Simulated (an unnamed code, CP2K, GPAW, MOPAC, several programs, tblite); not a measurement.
# CsPbCl3 from cheap methods to r2SCAN, part 2 of 2

Aim: run CsPbCl3 through methods of unlike cost and see what each gets, and at what price.

Several programs; a static lattice, no spin polarisation. The steps go on from the part before.

## Step 7: coarse PBE (low cutoff and mesh, the unnamed code)

Input file input.yaml:

```yaml
crystal:
  lattice:
    - [5.6767293573, 0.0, 0.0]
    - [0.0, 5.6767293573, 0.0]
    - [0.0, 0.0, 5.6767293573]
  atoms:
    - { symbol: Cs, position: [0.0, 0.0, 0.0] }
    - { symbol: Pb, position: [0.5, 0.5, 0.5] }
    - { symbol: Cl, position: [0.5, 0.5, 0.0] }
    - { symbol: Cl, position: [0.0, 0.5, 0.5] }
    - { symbol: Cl, position: [0.5, 0.0, 0.5] }
kpoints:
  mp_grid: { grid: [2, 2, 2] }
  band_path:
    path: [[0.0, 0.0, 0.0], [0.0, 0.5, 0.0], [0.5, 0.5, 0.0], [0.5, 0.5, 0.5]]
    npoints: 1
hamiltonian:
  xc: pbe
scf:
  occupations: { method: fermi_dirac, width: 0.02 }
  n_extra_bands: 5
output:
  forces: true
  stress: true
  eigenvalues: true
basis:
  ecutwfc: 260
```

The run is started by

```sh
$ dft run input.yaml --threads 2 --pin off --max-ram 3686MiB --backend cpu --events-out ev --progress --plain --runs-dir out
```

Output, shortened:

```text
Warning: basis.ecutwfc = 260 eV is below the records' recommended 420 eV, and the density's cutoff is lower with it unless basis.ecutrho_ratio is high enough to keep the records' density cutoff: compare with a run at a higher cutoff
Warning: RAYON_NUM_THREADS=2 ignored (pool sized by the plan → 2); use --threads N
scf.n_extra_bands = 5 over 22 filled bands (N_el = 44.0): the run solves 27 bands
[...]
Pseudopotentials: kind: paw
Pseudopotential: Cs, paw, valence charge 9, recommended cutoff 420 eV (normal), Cs.paw
Pseudopotential: Pb, paw, valence charge 14, recommended cutoff 420 eV (normal), Pb.paw
Pseudopotential: Cl, paw, valence charge 7, recommended cutoff 420 eV (normal), Cl.paw
Functional definition: PBE
[...]
Crystal: 5 atoms, lattice volume = 182.934 Å³
Basis set: ecut = 260 eV, 1743 PW (Γ), exchange–correlation on 60×60×60 points (8 copies of the dense FFT grid, shifted against one another)
Bands: 27, of which v1, the nominal top of the filled ones, is band 22 counted from 1 (21 counted from 0)
Symmetry: 48 space group operations
Space group: Pm-3m (ITA 221), of the structure as read, at distance tolerance 5.7e-5 Å
k-points: 4 of 8
[...]
SCF iter   1: F=—  HF=-20822.320709 eV  |F-HF|=—  |Δ(HF+E_count)|=         —  Δρ=7.00e-3  dr2=5.34e-2  ethr=1.77e-3  ⟨swp⟩=7.2  Hψ=526  notcnv=0
[...]
SCF iter   6: F=-20822.312417 eV  HF=-20822.312417 eV  |F-HF|=6.97e-8  |Δ(HF+E_count)|=   5.11e-7  Δρ=5.20e-6  dr2=8.48e-8  ethr=2.27e-10  ⟨swp⟩=8.5  Hψ=637  notcnv=0
[...]
NSCF: frozen V_eff on 4 k-points
SCF converged after 6 iterations
Free energy (F): -20822.312417 eV
[...]
E sigma→0 (E₀):  -20822.312417 eV
Fermi energy:    4.581995 eV
[...]
--- Forces (eV/Å), atoms counted from 1 ---
  atom   1  Cs    -0.00000000     0.00000000     0.00000000
  atom   2  Pb    -0.00000000    -0.00000000     0.00000000
  atom   3  Cl     0.00000000     0.00000000     0.00000000
  atom   4  Cl     0.00000000    -0.00000000     0.00000000
  atom   5  Cl     0.00000000    -0.00000000     0.00000000
[...]
--- Stress (GPa, compression-positive) ---
        1.881979      -0.000000       0.000000
       -0.000000       1.881979       0.000000
        0.000000       0.000000       1.881979
  P = ⅓ Tr σ = 1.8820 GPa (18.820 kbar)
--- Band table (eV) ---
[... band rows left out ...]
[...]
```

Run time: 0.81 s. Hardware: 2 threads of Arm Neoverse V1, shared host; peak memory 0.32 GiB.

Gap 2.07 eV; pressure 1.9 GPa.

Further single points at scaled volumes (the reference cell, shape and fractional coordinates held; logs not shown):

```csv
volume (Å³/atom),"energy (meV/atom, from the lowest)"
33.66,75.9
35.12,48.0
36.59,19.1
38.05,13.5
39.51,0.0
40.98,14.1
```

No fit is made from these points.

## Step 8: r2SCAN (plane waves, the unnamed code)

Edit input.yaml of step 7 so:

```diff
@@ -12,3 +12,3 @@
 kpoints:
-  mp_grid: { grid: [2, 2, 2] }
+  mp_grid: { grid: [4, 4, 4] }
   band_path:
@@ -17,5 +17,5 @@
 hamiltonian:
-  xc: pbe
+  xc: r2scan
 scf:
-  occupations: { method: fermi_dirac, width: 0.02 }
+  occupations: { method: fixed }
   n_extra_bands: 5
@@ -25,3 +25 @@
   eigenvalues: true
-basis:
-  ecutwfc: 260
```

The run is started by

```sh
$ dft run input.yaml --threads 2 --pin off --max-ram 3686MiB --backend cpu --events-out ev --progress --plain --runs-dir out
```

Output:

```text
Warning: RAYON_NUM_THREADS=2 ignored (pool sized by the plan → 2); use --threads N
scf.n_extra_bands = 5 over 22 filled bands (N_el = 44.0): the run solves 27 bands
Engine: dft, aarch64-unknown-linux-gnu
[... 1 set-up line as earlier in the session ...]
Pseudopotential: Cs, paw, valence charge 9, recommended cutoff 500 eV (meta_gga), Cs.paw
Pseudopotential: Pb, paw, valence charge 14, recommended cutoff 500 eV (meta_gga), Pb.paw
Pseudopotential: Cl, paw, valence charge 7, recommended cutoff 500 eV (meta_gga), Cl.paw
Functional definition: r2SCAN
  parameter k0 = 0.174
  parameter k1 = 0.065
  parameter a1 = 4.9479
  exchange = r2scan_x(k0 = k0, k1 = k1, a1 = a1)
  correlation = r2scan_c
Crystal: 5 atoms, lattice volume = 182.934 Å³
Basis set: ecut = 500 eV, 4697 PW (Γ), exchange–correlation on 180×180×180 points (64 copies of the dense FFT grid, shifted against one another)
Bands: 27, of which v1, the nominal top of the filled ones, is band 22 counted from 1 (21 counted from 0)
[... 2 set-up lines as earlier in the session ...]
k-points: 10 of 64
Non-local potential: Cs, projectors of the file, l = 0: 3, l = 1: 2, l = 2: 2, l = 3: 2
Non-local potential: Pb, projectors of the file, l = 0: 2, l = 1: 2, l = 2: 2, l = 3: 2
Non-local potential: Cl, projectors of the file, l = 0: 2, l = 1: 2, l = 2: 2
PAW form: soft (Blöchl's): semilocal exchange-correlation on the pseudo side does not see the compensation charge
PAW frozen core: Cs, regenerated for the run's functional (the file was generated under x = pbe(κ = 0.804, μ = 0.2195149727645171), c = pbe(β = 0.06672455060314922))
PAW frozen core: Pb, regenerated for the run's functional (the file was generated under x = pbe(κ = 0.804, μ = 0.2195149727645171), c = pbe(β = 0.06672455060314922))
PAW frozen core: Cl, regenerated for the run's functional (the file was generated under x = pbe(κ = 0.804, μ = 0.2195149727645171), c = pbe(β = 0.06672455060314922))
PAW one-centre angular grid: Cs, 302 points (default); XC on 160 Gauss nodes
PAW one-centre angular grid: Pb, 590 points (default); XC on 160 Gauss nodes
PAW one-centre angular grid: Cl, 302 points (default); XC on 160 Gauss nodes
Initial density: superposition of atomic densities (neutral atoms: chi_scale 0, normalization atom), corrected by the library's trained network
Initial wavefunctions: pseudopotential atomic-orbital guess
Functional: x = r2scan, c = r2scan; τ floored in thin density (d = 2e-4 eV/Å³)
SCF iter   1: F=—  HF=-20866.129939 eV  |F-HF|=—  |Δ(HF+E_count)|=         —  Δρ=4.44e-3  dr2=2.37e-2  dr2_τ=5.83e-3  ethr=1.77e-3  ⟨swp⟩=4.8  Hψ=1133  notcnv=0  defer=24
preconditioner: auto → Resta (q_TF=auto, 2.152 Å⁻¹)  ε∞=2.6  [insulator: Δε(μ)=2.427 eV  Ē_g=13.963 eV  n_scr=26 (ndim 8)  ℏωp=17.8 eV  f_vac=0.073  ε∞_Penn≈2.6]
SCF iter   2: F=—  HF=-20866.153433 eV  |F-HF|=—  |Δ(HF+E_count)|=   2.35e-2  Δρ=2.02e-3  dr2=5.51e-3  dr2_τ=2.29e-4  ethr=5.38e-5  ⟨swp⟩=3.0  Hψ=619  notcnv=0  defer=28
SCF iter   3: F=—  HF=-20866.152773 eV  |F-HF|=—  |Δ(HF+E_count)|=   6.61e-4  Δρ=5.24e-4  dr2=3.72e-4  dr2_τ=5.52e-5  ethr=1.25e-5  ⟨swp⟩=2.5  Hψ=454  notcnv=0  defer=28
SCF iter   4: F=—  HF=-20866.152798 eV  |F-HF|=—  |Δ(HF+E_count)|=   2.55e-5  Δρ=7.98e-5  dr2=1.26e-5  dr2_τ=1.71e-6  ethr=8.45e-7  ⟨swp⟩=2.0  Hψ=454  notcnv=0  defer=28
SCF iter   5: F=—  HF=-20866.152763 eV  |F-HF|=—  |Δ(HF+E_count)|=   3.49e-5  Δρ=2.15e-5  dr2=7.33e-7  dr2_τ=6.30e-8  ethr=2.87e-8  ⟨swp⟩=2.0  Hψ=437  notcnv=0  defer=21
SCF iter   6: F=-20866.152764 eV  HF=-20866.152764 eV  |F-HF|=6.50e-9  |Δ(HF+E_count)|=   6.65e-7  Δρ=3.40e-6  dr2=3.39e-8  dr2_τ=1.56e-9  ethr=2.27e-10  ⟨swp⟩=13.7  Hψ=1776  notcnv=0
SCF 1 converged in 6 iterations: F = -20866.152764 eV  dr2 = 3.39e-8
NSCF: frozen V_eff on 4 k-points
SCF converged after 6 iterations
Free energy (F): -20866.152764 eV
Harris-Foulkes:  -20866.152764 eV  (|F-HF|=6.50e-9)
Internal energy: -20866.152764 eV  (E = F + TS)
E sigma→0 (E₀):  -20866.152764 eV
Fermi energy:    3.332008 eV
--- Per-component energies (eV) ---
  E_band       = -274.729239
  E_kinetic    = 910.015638
  E_local      = -2711.386398  (includes V_loc(G=0)·N_el)
  E_nonlocal   = 465.013482
  E_hartree    = 1026.732733
  E_xc         = -684.617302
  E_vxc        = -689.039644  (∫ρ·V_xc dr)
  E_paw        = -17522.393344  (= ΣΔE_a)
  E_vpaw       = -341.884281  (= ΣTr[D̂ρ^β])
  E_aug_tail   = 0.000122  (compensation charges beyond the density's cutoff)
  E_vtau       = 39.085147  (kinetic-family band-sum trace: ∫τ·v_τ [+ j·A + Jᵃ·Aᵃ] dr)
  E_ewald      = -2350.123858
  E_core_change = 0.606161  (= ΣΔE_core)
  E_smearing   = -0.000000  (= −TS)
  E_closure    = 0.000000  (closes the sum)
  Σ components = -20866.152764   (vs F -20866.152764, Δ=0.00e0)
--- Forces (eV/Å), atoms counted from 1 ---
  atom   1  Cs    -0.00000000     0.00000000     0.00000000
  atom   2  Pb     0.00000000     0.00000000    -0.00000000
  atom   3  Cl     0.00000000    -0.00000000    -0.00000000
  atom   4  Cl     0.00000000    -0.00000000    -0.00000000
  atom   5  Cl     0.00000000    -0.00000000     0.00000000
  max |Σ_I F_I| component: 1.96e-28 eV/Å
--- Stress (GPa, compression-positive) ---
        0.019599       0.000000       0.000000
        0.000000       0.019599      -0.000000
        0.000000      -0.000000       0.019599
  P = ⅓ Tr σ = 0.0196 GPa (0.196 kbar)
--- Band table (eV; the first three rows and the last of 10) ---
[... 4 lines left out ...]
```

Run time: 7.7 s. Hardware: 2 threads of Arm Neoverse V1, shared host; peak memory 0.83 GiB.

Gap 2.46 eV; pressure 0.0 GPa.

An earlier relaxation at this level, not shown, gives 36.59 Å³ an atom.

Further single points at scaled volumes (its own cell, shape and fractional coordinates held; logs not shown):

```csv
volume (Å³/atom),"energy (meV/atom, from the lowest)"
34.39,11.8
35.49,2.9
36.59,0.0
37.68,2.3
38.78,8.9
```

A third-order Birch-Murnaghan fit gives V₀ = 36.62 Å³ an atom and B₀ = 25 GPa, with shape and fractional coordinates held.

## Step 9: GLLB-SC (GPAW): no result

Input file run.py:

```python
import json
from ase import Atoms
from gpaw import GPAW, PW, FermiDirac

atoms = Atoms(['Cs', 'Pb', 'Cl', 'Cl', 'Cl'],
              cell=[[5.67672936, 0.0, 0.0], [0.0, 5.67672936, 0.0], [0.0, 0.0, 5.67672936]],
              scaled_positions=[[0.0, 0.0, 0.0], [0.5, 0.5, 0.5], [0.5, 0.5, 0.0], [0.0, 0.5, 0.5], [0.5, 0.0, 0.5]],
              pbc=True)
calc = GPAW(mode=PW(400), xc='GLLBSC', kpts={'size': (4, 4, 4), 'gamma': True},
            occupations=FermiDirac(0.02), maxiter=100, legacy_gpaw=True, txt='gpaw.txt')
atoms.calc = calc
res = {'energy': atoms.get_potential_energy(force_consistent=True)}
res['electrons'] = calc.get_number_of_electrons()
res['k'] = calc.get_ibz_k_points().tolist()
res['levels'] = [calc.get_eigenvalues(kpt=i).tolist() for i in range(len(res['k']))]
points = [[0.0, 0.0, 0.0], [0.0, 0.5, 0.0], [0.5, 0.5, 0.0], [0.5, 0.5, 0.5]]
bands = calc.fixed_density(kpts=points, symmetry='off', nbands=round(res['electrons']) // 2 + 6, convergence={'bands': -2}, txt='bands.txt')
res['points'] = [bands.get_eigenvalues(kpt=i).tolist() for i in range(len(points))]
homo, lumo = bands.get_homo_lumo()
potential = calc.hamiltonian.xc.response.calculate_discontinuity_potential(homo, lumo)
res['discontinuity'] = bands.hamiltonian.xc.response.calculate_discontinuity(potential)
json.dump(res, open('results.json', 'w'))
print('free energy (eV):', round(res['energy'], 5))
```

The run is started by

```sh
$ python run.py
```

Output:

```text
[... start of the log left out ...]
Potential:      -77.069410
External:        +0.000000
XC:             -23.243697
Entropy (-ST):   -0.000000
Local:           +0.136996
SIC:             +0.000000
--------------------------
Free energy:    -18.407494
Extrapolated:   -18.407494

GLLBSC response reference energy: 1.58285 eV (from HOMO)

Showing only first 2 kpts
 Kpt  Band  Eigenvalues  Occupancy
  0    20     -0.89541    2.00000
  0    21     -0.89541    2.00000
  0    22      6.23410    0.00000
  0    23      8.09354    0.00000

  1    20     -0.94118    2.00000
  1    21     -0.75933    2.00000
  1    22      6.40145    0.00000
  1    23      6.98359    0.00000

Fermi level: 2.53981

Gap: 2.635 eV
Transition (v -> c):
  (s=0, k=9, n=21, [0.50, 0.50, 0.50]) -> (s=0, k=9, n=22, [0.50, 0.50, 0.50])
No difference between direct/indirect transitions

gpaw.KohnShamConvergenceError: Did not converge!  See text output for help.
```

The run did not converge.

## Step 10: Cost against accuracy

Run the same way but not shown above: PBE/DZVP, PBE.

Gap and time are those of the single point on the reference cell; the volume comes from each method's relaxation, or else from its energy curve; the modulus is at fixed shape. Times are rough (shared host).

```csv
method,kind,gap (eV),volume (Å³/atom),B₀ (GPa),atoms computed,CPU time
PM6,semi-empirical,4.22,–,–,40,–
PM7,semi-empirical,8.93,39.15,31,40,–
GFN1-xTB (tblite),tight binding,–,–,–,40,–
GFN2-xTB (tblite),tight binding,4.24,–,–,40,–
PBE/DZVP,small basis,1.99,37.64,22,5,–
PBE/SZV,small basis,1.86,38.58,25,5,–
coarse PBE,low cutoff and mesh,2.07,–,–,5,1.4 s
PBE,plane waves,2.09,37.83,22,5,5.3 s
r2SCAN,plane waves,2.46,36.59,25,5,15 s
```

## Step 11: Outcome

This closing draws on all 2 parts.

```
                                               quantity                                  value
                                                 r2SCAN  gap 2.46 eV, 36.59 Å³/atom, B₀ 25 GPa
         gap: nearest and farthest of the other methods  coarse PBE (-0.39 eV), PM7 (+6.47 eV)
      volume: nearest and farthest of the other methods        PBE/DZVP (+2.9 %), PM7 (+7.0 %)
bulk modulus: nearest and farthest of the other methods            PBE/SZV (+2 %), PM7 (+26 %)
```

For the gap, of the 6 methods compared (full PBE left aside), coarse PBE comes nearest to r2SCAN and PM7 is farthest. For the volume, of the 3 methods compared (full PBE left aside), PBE/DZVP comes nearest to r2SCAN and PM7 is farthest. For the bulk modulus, of the 3 methods compared (full PBE left aside), PBE/SZV comes nearest to r2SCAN and PM7 is farthest. A minimal basis or a coarse cutoff and mesh shifts results by its own error, so closeness to r2SCAN can be chance. Cluster runs see only the k-points that fold onto the zone centre, so their gaps can miss the band edges. GFN1-xTB (tblite) ended in an unphysical state and is left out of the comparison. No volume is given for PM6, GFN2-xTB (tblite), coarse PBE, which can hide a larger miss. r2SCAN is a yardstick, not the truth: it usually gives gaps below the measured ones. Spin-orbit coupling is left out throughout.
